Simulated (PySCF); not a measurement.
# C6H15Al: electronic structure in real space, part 4 of 4

Aim: take C6H15Al and localise its valence orbitals, compute its lowest excited states, analyse its density (charges, bond critical points, surface potential) and measure its response to a uniform field.

PySCF 2.14.0; Gaussian basis, gas phase. Earlier steps stand in the parts before.

## 8. Response to an electric field (PBE/6-31+g*)

Contents of input.py:

```python
import numpy as np
from pyscf import gto, scf, dft
from pyscf.scf import atom_ks, atom_hf
from scipy.linalg import block_diag

def solve(mol, dm0=None, hcore=None):
    mf = (dft.UKS if mol.spin else dft.RKS)(mol, xc='pbe')
    mf.grids.level = 3
    mf = mf.density_fit(auxbasis='def2-universal-jkfit')
    mf.conv_tol, mf.max_cycle = 1e-8, 80
    if hcore is not None:
        mf.get_hcore = lambda *args: hcore
    mf.kernel(dm0)
    if not mf.converged:
        mf = mf.newton().run(mf.mo_coeff, mf.mo_occ, max_cycle=30)
    assert mf.converged, 'SCF not converged'
    return mf

mol = gto.M(atom='''
C      2.97387     0.52504     0.04411
C      1.70569     1.29180    -0.36375
Al     0.00909     0.36055     0.18167
C      0.01730    -1.58412     0.69438
C     -0.05634    -2.53689    -0.51373
C     -1.71881     1.38738     0.14905
C     -2.93146     0.51519    -0.21605
H      3.87666     1.03721    -0.29158
H      3.02679     0.41947     1.12734
H      2.97331    -0.47593    -0.38626
H      1.74132     2.29907     0.07816
H      1.73930     1.46620    -1.44921
H      0.91727    -1.84267     1.27240
H     -0.82812    -1.81519     1.36057
H     -0.96600    -2.36204    -1.08711
H      0.79066    -2.37948    -1.18073
H     -0.04955    -3.58136    -0.19837
H     -1.92097     1.86368     1.12000
H     -1.65374     2.22298    -0.56369
H     -2.82843     0.11860    -1.22558
H     -3.86206     1.08228    -0.16763
H     -3.01616    -0.33033     0.46580
''', basis='6-31+g*', charge=0, spin=0, verbose=4)
field = np.array([0.0, 0.0, 0.008])  # atomic units
mol.set_common_orig(mol.atom_charges() @ mol.atom_coords() / mol.atom_charges().sum())
mf = solve(mol)
out = dict(dm0=mf.make_rdm1(), d0=mf.dip_moment(unit='AU'), e0=mf.e_tot)
for name, sign in (('p', 1), ('m', -1)):
    h = mf.get_hcore() + sign * np.einsum('x,xij->ij', field, mol.intor('int1e_r'))
    mi = solve(mol, mf.make_rdm1(), h)
    out.update({'dm' + name: mi.make_rdm1(), 'd' + name: mi.dip_moment(unit='AU'), 'e' + name: mi.e_tot})
# spherically averaged free atoms, for the promolecule
atm = atom_ks.get_atm_nrks(mol, xc='pbe')
pro = block_diag(*[(atm[a[0]][2] * atm[a[0]][3]) @ atm[a[0]][2].T for a in mol._atom])
np.savez('result.npz', pro=pro, **out)
```

Run with:

```bash
> OMP_NUM_THREADS=1 python input.py
```

The log of the run:

```text
[ENV] PYSCF_TMPDIR <dir>
[ENV] PYSCF_MAX_MEMORY 1650
[INPUT] verbose = 4
[INPUT] num. atoms = 22
[INPUT] num. electrons = 64
[INPUT] charge = 0
[INPUT] spin (= nelec alpha-beta = 2S) = 0
[INPUT] symmetry False subgroup None
[INPUT] Mole.unit = angstrom
[INPUT] Symbol           X                Y                Z      unit          X                Y                Z       unit  Magmom
[INPUT]  1 C      2.973870000000   0.525040000000   0.044110000000 AA    5.619799830060   0.992181804442   0.083355819355 Bohr   0.0
[INPUT]  2 C      1.705690000000   1.291800000000  -0.363750000000 AA    3.223286953409   2.441148207713  -0.687387877811 Bohr   0.0
[INPUT]  3 Al     0.009090000000   0.360550000000   0.181670000000 AA    0.017177610472   0.681340754212   0.343306545050 Bohr   0.0
[INPUT]  4 C      0.017300000000  -1.584120000000   0.694380000000 AA    0.032692261955  -2.993552948446   1.312188026375 Bohr   0.0
[INPUT]  5 C     -0.056340000000  -2.536890000000  -0.513730000000 AA   -0.106467169858  -4.794027308148  -0.970809001973 Bohr   0.0
[INPUT]  6 C     -1.718810000000   1.387380000000   0.149050000000 AA   -3.248080160164   2.621768230699   0.281663678866 Bohr   0.0
[INPUT]  7 C     -2.931460000000   0.515190000000  -0.216050000000 AA   -5.539656545117   0.973568002115  -0.408275329212 Bohr   0.0
[INPUT]  8 H      3.876660000000   1.037210000000  -0.291580000000 AA    7.325825678056   1.960042833660  -0.551006343401 Bohr   0.0
[INPUT]  9 H      3.026790000000   0.419470000000   1.127340000000 AA    5.719804136572   0.792683417471   2.130363849267 Bohr   0.0
[INPUT] 10 H      2.973310000000  -0.475930000000  -0.386260000000 AA    5.618741583431  -0.899377354464  -0.729925612875 Bohr   0.0
[INPUT] 11 H      1.741320000000   2.299070000000   0.078160000000 AA    3.290617895228   4.344612641204   0.147700993896 Bohr   0.0
[INPUT] 12 H      1.739300000000   1.466200000000  -1.449210000000 AA    3.286800648456   2.770716443837  -2.738609996981 Bohr   0.0
[INPUT] 13 H      0.917270000000  -1.842670000000   1.272400000000 AA    1.733389082280  -3.482141637952   2.404487520897 Bohr   0.0
[INPUT] 14 H     -0.828120000000  -1.815190000000   1.360570000000 AA   -1.564919998275  -3.430211964049   2.571104673299 Bohr   0.0
[INPUT] 15 H     -0.966000000000  -2.362040000000  -1.087110000000 AA   -1.825475436330  -4.463608695268  -2.054340167276 Bohr   0.0
[INPUT] 16 H      0.790660000000  -2.379480000000  -1.180730000000 AA    1.494130857649  -4.496565518880  -2.231256327058 Bohr   0.0
[INPUT] 17 H     -0.049550000000  -3.581360000000  -0.198370000000 AA   -0.093635929472  -6.767789553472  -0.374864971330 Bohr   0.0
[INPUT] 18 H     -1.920970000000   1.863680000000   1.120000000000 AA   -3.630107193506   3.521844783829   2.116493259513 Bohr   0.0
[INPUT] 19 H     -1.653740000000   2.222980000000  -0.563690000000 AA   -3.125115681238   4.200823380386  -1.065219719156 Bohr   0.0
[INPUT] 20 H     -2.828430000000   0.118600000000  -1.225580000000 AA   -5.344958062504   0.224121518373  -2.316010543744 Bohr   0.0
[INPUT] 21 H     -3.862060000000   1.082280000000  -0.167630000000 AA   -7.298235676638   2.045212790094  -0.316774790261 Bohr   0.0
[INPUT] 22 H     -3.016160000000  -0.330330000000   0.465800000000 AA   -5.699716347868  -0.624233230728   0.880234428822 Bohr   0.0

nuclear repulsion = 353.765226807773
number of shells = 88
number of NR pGTOs = 301
number of NR cGTOs = 160
basis = 6-31+g*
ecp = {}

******** <class 'pyscf.df.df_jk.DFRKS'> ********
method = DFRKS
initial guess = minao
damping factor = 0
level_shift factor = 0
DIIS = <class 'pyscf.scf.diis.CDIIS'>
diis_start_cycle = 1
diis_space = 8
diis_damp = 0
SCF conv_tol = 1e-08
SCF conv_tol_grad = None
SCF max_cycles = 80
direct_scf = False
XC library pyscf.dft.libxc version 7.0.0
    S. Lehtola, C. Steigemann, M. J.T. Oliveira, and M. A.L. Marques.,  SoftwareX 7, 1–5 (2018)
XC functionals = pbe
    J. P. Perdew, K. Burke, and M. Ernzerhof.,  Phys. Rev. Lett. 77, 3865 (1996)
    J. P. Perdew, K. Burke, and M. Ernzerhof.,  Phys. Rev. Lett. 78, 1396 (1997)
    J. P. Perdew, K. Burke, and M. Ernzerhof.,  Phys. Rev. Lett. 77, 3865 (1996)
    J. P. Perdew, K. Burke, and M. Ernzerhof.,  Phys. Rev. Lett. 78, 1396 (1997)
radial grids:
    Treutler-Ahlrichs [JCP 102, 346 (1995); DOI:10.1063/1.469408] (M4) radial grids

becke partition: Becke, JCP 88, 2547 (1988); DOI:10.1063/1.454033
pruning grids: <function nwchem_prune at 0x7d8e45f87600>
grids dens level: 3
symmetrized grids: False
atomic radii adjust function: <function treutler_atomic_radii_adjust at 0x7d8e45f87ba0>
small_rho_cutoff = 0
Set gradient conv threshold to 0.0001
Initial guess from minao.
tot grids = 251008
init E= -479.428285991638
  HOMO = -0.310951054163532  LUMO = -0.0911589001400555  gap/eV = 5.98085
cycle= 1 E= -479.366597522966  delta_E= 0.0617  |g|= 0.878  |ddm|= 4.23
  HOMO = -0.100960040904528  LUMO = -0.0221921322402099  gap/eV = 2.14338
cycle= 2 E= -478.993079059338  delta_E= 0.374  |g|= 1.43  |ddm|= 4.74
  HOMO = -0.209383342795456  LUMO = -0.0586695721420889  gap/eV = 4.10113
cycle= 3 E= -479.586470916291  delta_E= -0.593  |g|= 0.0615  |ddm|= 3.63
  HOMO = -0.208057190989635  LUMO = -0.0544068377459852  gap/eV = 4.18104
cycle= 4 E= -479.587314553862  delta_E= -0.000844  |g|= 0.0296  |ddm|= 0.26
  HOMO = -0.205906108709024  LUMO = -0.0551634688417599  gap/eV = 4.10192
cycle= 5 E= -479.587514060017  delta_E= -0.0002  |g|= 0.0155  |ddm|= 0.0913
  HOMO = -0.206699426596002  LUMO = -0.0552567078657531  gap/eV = 4.12097
cycle= 6 E= -479.587579645444  delta_E= -6.56e-05  |g|= 0.00246  |ddm|= 0.0276
  HOMO = -0.206585554181683  LUMO = -0.0551858843736257  gap/eV = 4.11979
cycle= 7 E= -479.587581422134  delta_E= -1.78e-06  |g|= 0.000527  |ddm|= 0.0058
  HOMO = -0.206634564115877  LUMO = -0.0552231514108068  gap/eV = 4.12011
cycle= 8 E= -479.5875814847  delta_E= -6.26e-08  |g|= 0.000239  |ddm|= 0.00125
  HOMO = -0.206646784283206  LUMO = -0.0552347936704227  gap/eV = 4.12013
cycle= 9 E= -479.587581499949  delta_E= -1.52e-08  |g|= 2.75e-05  |ddm|= 0.000436
  HOMO = -0.206643851896569  LUMO = -0.0552313379478409  gap/eV = 4.12014
cycle= 10 E= -479.587581500216  delta_E= -2.67e-10  |g|= 4.34e-06  |ddm|= 0.000109
  HOMO = -0.206644784402347  LUMO = -0.055231996592132  gap/eV = 4.12015
Extra cycle  E= -479.587581500212  delta_E= 3.64e-12  |g|= 4.98e-06  |ddm|= 3.2e-05
converged SCF energy = -479.587581500212
Dipole moment(X, Y, Z, A.U.):  0.00568,  0.01146,  0.04445

******** <class 'pyscf.df.df_jk.DFRKS'> ********
method = DFRKS
initial guess = minao
damping factor = 0
level_shift factor = 0
DIIS = <class 'pyscf.scf.diis.CDIIS'>
diis_start_cycle = 1
diis_space = 8
diis_damp = 0
SCF conv_tol = 1e-08
SCF conv_tol_grad = None
SCF max_cycles = 80
direct_scf = False
XC library pyscf.dft.libxc version 7.0.0
    S. Lehtola, C. Steigemann, M. J.T. Oliveira, and M. A.L. Marques.,  SoftwareX 7, 1–5 (2018)
XC functionals = pbe
    J. P. Perdew, K. Burke, and M. Ernzerhof.,  Phys. Rev. Lett. 77, 3865 (1996)
    J. P. Perdew, K. Burke, and M. Ernzerhof.,  Phys. Rev. Lett. 78, 1396 (1997)
    J. P. Perdew, K. Burke, and M. Ernzerhof.,  Phys. Rev. Lett. 77, 3865 (1996)
    J. P. Perdew, K. Burke, and M. Ernzerhof.,  Phys. Rev. Lett. 78, 1396 (1997)
radial grids:
    Treutler-Ahlrichs [JCP 102, 346 (1995); DOI:10.1063/1.469408] (M4) radial grids

becke partition: Becke, JCP 88, 2547 (1988); DOI:10.1063/1.454033
pruning grids: <function nwchem_prune at 0x7d8e45f87600>
grids dens level: 3
symmetrized grids: False
atomic radii adjust function: <function treutler_atomic_radii_adjust at 0x7d8e45f87ba0>
small_rho_cutoff = 0
Overwritten attributes  get_hcore  of <class 'pyscf.df.df_jk.DFRKS'>
Set gradient conv threshold to 0.0001
tot grids = 251008
init E= -479.587937065467
  HOMO = -0.205421768279122  LUMO = -0.0641590856595937  gap/eV = 3.84395
cycle= 1 E= -479.588730770686  delta_E= -0.000794  |g|= 0.0671  |ddm|= 0.907
  HOMO = -0.207201174835874  LUMO = -0.0577760004837717  gap/eV = 4.06607
cycle= 2 E= -479.588401701852  delta_E= 0.000329  |g|= 0.0764  |ddm|= 0.504
  HOMO = -0.206893504761614  LUMO = -0.0606880944998602  gap/eV = 3.97845
cycle= 3 E= -479.590519386358  delta_E= -0.00212  |g|= 0.0105  |ddm|= 0.246
  HOMO = -0.206893044705098  LUMO = -0.0607206081804121  gap/eV = 3.97755
cycle= 4 E= -479.590547144928  delta_E= -2.78e-05  |g|= 0.00189  |ddm|= 0.0149
  HOMO = -0.206854989201167  LUMO = -0.0607168674392211  gap/eV = 3.97662
cycle= 5 E= -479.590548123825  delta_E= -9.79e-07  |g|= 0.000614  |ddm|= 0.00516
  HOMO = -0.206853675242684  LUMO = -0.060731610132013  gap/eV = 3.97618
cycle= 6 E= -479.590548228818  delta_E= -1.05e-07  |g|= 0.000117  |ddm|= 0.00129
  HOMO = -0.206857204056917  LUMO = -0.0607369333636578  gap/eV = 3.97614
cycle= 7 E= -479.590548232564  delta_E= -3.75e-09  |g|= 2.52e-05  |ddm|= 0.00028
  HOMO = -0.206855031204546  LUMO = -0.0607334426452324  gap/eV = 3.97617
Extra cycle  E= -479.590548232505  delta_E= 5.87e-11  |g|= 2.91e-05  |ddm|= 0.000147
converged SCF energy = -479.590548232505
Dipole moment(X, Y, Z, A.U.):  0.00241,  0.00165,  0.69754

******** <class 'pyscf.df.df_jk.DFRKS'> ********
method = DFRKS
initial guess = minao
damping factor = 0
level_shift factor = 0
DIIS = <class 'pyscf.scf.diis.CDIIS'>
diis_start_cycle = 1
diis_space = 8
diis_damp = 0
SCF conv_tol = 1e-08
SCF conv_tol_grad = None
SCF max_cycles = 80
direct_scf = False
XC library pyscf.dft.libxc version 7.0.0
    S. Lehtola, C. Steigemann, M. J.T. Oliveira, and M. A.L. Marques.,  SoftwareX 7, 1–5 (2018)
XC functionals = pbe
    J. P. Perdew, K. Burke, and M. Ernzerhof.,  Phys. Rev. Lett. 77, 3865 (1996)
    J. P. Perdew, K. Burke, and M. Ernzerhof.,  Phys. Rev. Lett. 78, 1396 (1997)
    J. P. Perdew, K. Burke, and M. Ernzerhof.,  Phys. Rev. Lett. 77, 3865 (1996)
    J. P. Perdew, K. Burke, and M. Ernzerhof.,  Phys. Rev. Lett. 78, 1396 (1997)
radial grids:
    Treutler-Ahlrichs [JCP 102, 346 (1995); DOI:10.1063/1.469408] (M4) radial grids

becke partition: Becke, JCP 88, 2547 (1988); DOI:10.1063/1.454033
pruning grids: <function nwchem_prune at 0x7d8e45f87600>
grids dens level: 3
symmetrized grids: False
atomic radii adjust function: <function treutler_atomic_radii_adjust at 0x7d8e45f87ba0>
small_rho_cutoff = 0
Set gradient conv threshold to 0.0001
tot grids = 251008
init E= -479.587225934962
  HOMO = -0.205884247292767  LUMO = -0.0672312552845473  gap/eV = 3.77294
cycle= 1 E= -479.588008909071  delta_E= -0.000783  |g|= 0.0674  |ddm|= 0.929
  HOMO = -0.20792896037405  LUMO = -0.0598398311749739  gap/eV = 4.02971
cycle= 2 E= -479.587627780976  delta_E= 0.000381  |g|= 0.0777  |ddm|= 0.531
  HOMO = -0.205888887910035  LUMO = -0.0626423298885697  gap/eV = 3.89794
cycle= 3 E= -479.589808837324  delta_E= -0.00218  |g|= 0.0112  |ddm|= 0.263
  HOMO = -0.20656100145935  LUMO = -0.0629693802527211  gap/eV = 3.90733
cycle= 4 E= -479.589841187222  delta_E= -3.23e-05  |g|= 0.00182  |ddm|= 0.0167
  HOMO = -0.20646024670721  LUMO = -0.0630341307217317  gap/eV = 3.90282
cycle= 5 E= -479.589842091431  delta_E= -9.04e-07  |g|= 0.000653  |ddm|= 0.00529
  HOMO = -0.206471840866257  LUMO = -0.063029519528619  gap/eV = 3.90326
cycle= 6 E= -479.589842210373  delta_E= -1.19e-07  |g|= 0.000119  |ddm|= 0.00171
  HOMO = -0.206468973564616  LUMO = -0.0630292144472251  gap/eV = 3.90319
cycle= 7 E= -479.589842214251  delta_E= -3.88e-09  |g|= 2.57e-05  |ddm|= 0.000305
  HOMO = -0.206470072867007  LUMO = -0.0630321134035774  gap/eV = 3.90315
Extra cycle  E= -479.589842214173  delta_E= 7.88e-11  |g|= 3.11e-05  |ddm|= 0.000133
converged SCF energy = -479.589842214173
Dipole moment(X, Y, Z, A.U.):  0.00844,  0.02192, -0.61059
Spherically averaged atomic KS for {'Al', 'H', 'C'}

******** <class 'pyscf.scf.atom_ks.AtomSphAverageRKS'> ********
method = AtomSphAverageRKS
initial guess = vsap
damping factor = 0
level_shift factor = 0
diis_start_cycle = 1
diis_space = 12
SCF conv_tol = 1e-09
SCF conv_tol_grad = None
SCF max_cycles = 50
direct_scf = True
direct_scf_tol = 1e-13
XC library pyscf.dft.libxc version 7.0.0
    S. Lehtola, C. Steigemann, M. J.T. Oliveira, and M. A.L. Marques.,  SoftwareX 7, 1–5 (2018)
XC functionals = pbe
    J. P. Perdew, K. Burke, and M. Ernzerhof.,  Phys. Rev. Lett. 77, 3865 (1996)
    J. P. Perdew, K. Burke, and M. Ernzerhof.,  Phys. Rev. Lett. 78, 1396 (1997)
    J. P. Perdew, K. Burke, and M. Ernzerhof.,  Phys. Rev. Lett. 77, 3865 (1996)
    J. P. Perdew, K. Burke, and M. Ernzerhof.,  Phys. Rev. Lett. 78, 1396 (1997)
radial grids:
    Treutler-Ahlrichs [JCP 102, 346 (1995); DOI:10.1063/1.469408] (M4) radial grids

becke partition: Becke, JCP 88, 2547 (1988); DOI:10.1063/1.454033
pruning grids: <function nwchem_prune at 0x7d8e45f87600>
grids dens level: 3
symmetrized grids: False
atomic radii adjust function: <function treutler_atomic_radii_adjust at 0x7d8e45f87ba0>
User specified grid scheme (100, 434)
small_rho_cutoff = 0
Set gradient conv threshold to 3.16228e-05
tot grids = 24752
init E= 316.123416003612
cycle= 1 E= 316.074723549209  delta_E= -0.0487  |g|=    0  |ddm|= 0.739
cycle= 2 E= 316.064576812643  delta_E= -0.0101  |g|=    0  |ddm|= 0.613
cycle= 3 E= 316.028621834829  delta_E= -0.036  |g|=    0  |ddm|=  0.3
cycle= 4 E= 316.028507778952  delta_E= -0.000114  |g|=    0  |ddm|= 0.0492
cycle= 5 E= 316.028295722956  delta_E= -0.000212  |g|=    0  |ddm|= 0.0248
cycle= 6 E= 316.028294556328  delta_E= -1.17e-06  |g|=    0  |ddm|= 0.005
cycle= 7 E= 316.02829237789  delta_E= -2.18e-06  |g|=    0  |ddm|= 0.00251
cycle= 8 E= 316.028292367163  delta_E= -1.07e-08  |g|=    0  |ddm|= 0.00048
cycle= 9 E= 316.028292347205  delta_E= -2e-08  |g|=    0  |ddm|= 0.00024
cycle= 10 E= 316.028292347107  delta_E= -9.84e-11  |g|=    0  |ddm|= 4.6e-05
Extra cycle  E= 316.028292347042  delta_E= -6.43e-11  |g|=    0  |ddm|= 3.72e-05
Atomic HF for atom  C  converged. SCF energy = 316.028292347042

******** <class 'pyscf.scf.atom_ks.AtomSphAverageRKS'> ********
method = AtomSphAverageRKS
initial guess = vsap
damping factor = 0
level_shift factor = 0
diis_start_cycle = 1
diis_space = 12
SCF conv_tol = 1e-09
SCF conv_tol_grad = None
SCF max_cycles = 50
direct_scf = True
direct_scf_tol = 1e-13
XC library pyscf.dft.libxc version 7.0.0
    S. Lehtola, C. Steigemann, M. J.T. Oliveira, and M. A.L. Marques.,  SoftwareX 7, 1–5 (2018)
XC functionals = pbe
    J. P. Perdew, K. Burke, and M. Ernzerhof.,  Phys. Rev. Lett. 77, 3865 (1996)
    J. P. Perdew, K. Burke, and M. Ernzerhof.,  Phys. Rev. Lett. 78, 1396 (1997)
    J. P. Perdew, K. Burke, and M. Ernzerhof.,  Phys. Rev. Lett. 77, 3865 (1996)
    J. P. Perdew, K. Burke, and M. Ernzerhof.,  Phys. Rev. Lett. 78, 1396 (1997)
radial grids:
    Treutler-Ahlrichs [JCP 102, 346 (1995); DOI:10.1063/1.469408] (M4) radial grids

becke partition: Becke, JCP 88, 2547 (1988); DOI:10.1063/1.454033
pruning grids: <function nwchem_prune at 0x7d8e45f87600>
grids dens level: 3
symmetrized grids: False
atomic radii adjust function: <function treutler_atomic_radii_adjust at 0x7d8e45f87ba0>
User specified grid scheme (100, 434)
small_rho_cutoff = 0
Set gradient conv threshold to 3.16228e-05
tot grids = 24008
init E= 111.569889154082
cycle= 1 E= 111.569071727686  delta_E= -0.000817  |g|=    0  |ddm|= 0.118
cycle= 2 E= 111.569042766815  delta_E= -2.9e-05  |g|=    0  |ddm|= 0.033
cycle= 3 E= 111.569039592704  delta_E= -3.17e-06  |g|=    0  |ddm|= 0.0111
cycle= 4 E= 111.569039045164  delta_E= -5.48e-07  |g|=    0  |ddm|= 0.00476
cycle= 5 E= 111.569038942991  delta_E= -1.02e-07  |g|=    0  |ddm|= 0.00205
cycle= 6 E= 111.569038923745  delta_E= -1.92e-08  |g|=    0  |ddm|= 0.000889
cycle= 7 E= 111.569038920114  delta_E= -3.63e-09  |g|=    0  |ddm|= 0.000386
cycle= 8 E= 111.569038919306  delta_E= -8.08e-10  |g|=    0  |ddm|= 9.27e-05
Extra cycle  E= 111.569038919277  delta_E= -2.92e-11  |g|=    0  |ddm|= 3.47e-05
Atomic HF for atom  Al  converged. SCF energy = 111.569038919277

******** <class 'pyscf.scf.atom_ks.AtomSphAverageRKS'> ********
method = AtomSphAverageRKS
initial guess = vsap
damping factor = 0
level_shift factor = 0
diis_start_cycle = 1
diis_space = 12
SCF conv_tol = 1e-09
SCF conv_tol_grad = None
SCF max_cycles = 50
direct_scf = True
direct_scf_tol = 1e-13
XC library pyscf.dft.libxc version 7.0.0
    S. Lehtola, C. Steigemann, M. J.T. Oliveira, and M. A.L. Marques.,  SoftwareX 7, 1–5 (2018)
XC functionals = pbe
    J. P. Perdew, K. Burke, and M. Ernzerhof.,  Phys. Rev. Lett. 77, 3865 (1996)
    J. P. Perdew, K. Burke, and M. Ernzerhof.,  Phys. Rev. Lett. 78, 1396 (1997)
    J. P. Perdew, K. Burke, and M. Ernzerhof.,  Phys. Rev. Lett. 77, 3865 (1996)
    J. P. Perdew, K. Burke, and M. Ernzerhof.,  Phys. Rev. Lett. 78, 1396 (1997)
radial grids:
    Treutler-Ahlrichs [JCP 102, 346 (1995); DOI:10.1063/1.469408] (M4) radial grids

becke partition: Becke, JCP 88, 2547 (1988); DOI:10.1063/1.454033
pruning grids: <function nwchem_prune at 0x7d8e45f87600>
grids dens level: 3
symmetrized grids: False
atomic radii adjust function: <function treutler_atomic_radii_adjust at 0x7d8e45f87ba0>
User specified grid scheme (100, 434)
small_rho_cutoff = 0
Set gradient conv threshold to 3.16228e-05
tot grids = 26240
init E= 353.316816552817
cycle= 1 E= 353.310223136261  delta_E= -0.00659  |g|=    0  |ddm|= 0.175
cycle= 2 E= 353.310188753514  delta_E= -3.44e-05  |g|=    0  |ddm|= 0.0125
cycle= 3 E= 353.310188441313  delta_E= -3.12e-07  |g|=    0  |ddm|= 0.00119
cycle= 4 E= 353.310188438568  delta_E= -2.74e-09  |g|=    0  |ddm|= 0.000112
cycle= 5 E= 353.310188438549  delta_E= -1.94e-11  |g|=    0  |ddm|= 5.26e-06
Extra cycle  E= 353.310188438544  delta_E= -4.95e-12  |g|=    0  |ddm|= 4.73e-06
Atomic HF for atom  H  converged. SCF energy = 353.310188438544
```

Wall time 2 min (1 thread of Intel Xeon Platinum 8259CL at 2.50GHz (Skylake/Cascade Lake), shared host); peak memory 0.64 GiB.

## 9. Post-processing

Change of the density in a field of 0.41 V/Å.

The induced dipole is 1.67 D (along the field); α along this axis, from the fields in both directions, is 82 bohr³ (12.1 Å³).

## 10. What came out

This closing draws on all 4 parts.

```
                                                quantity            value
localised occupied orbitals above −45 eV (PBE0/6-311g**)               21
            lowest singlet excitation (CAM-B3LYP/6-31g*)          4.91 eV
                           dipole moment (B3LYP/6-31+g*)           0.14 D
                              HOMO, LUMO (B3LYP/6-31+g*)  -6.65, -0.96 eV
            polarisability along the field (PBE/6-31+g*)       81.8 bohr³
```

At B3LYP/6-31+g*: The highest Hirshfeld charge is on Al3 (+0.54 e), the lowest on C6 (−0.21 e). All values hold at the given geometry, in the gas phase.
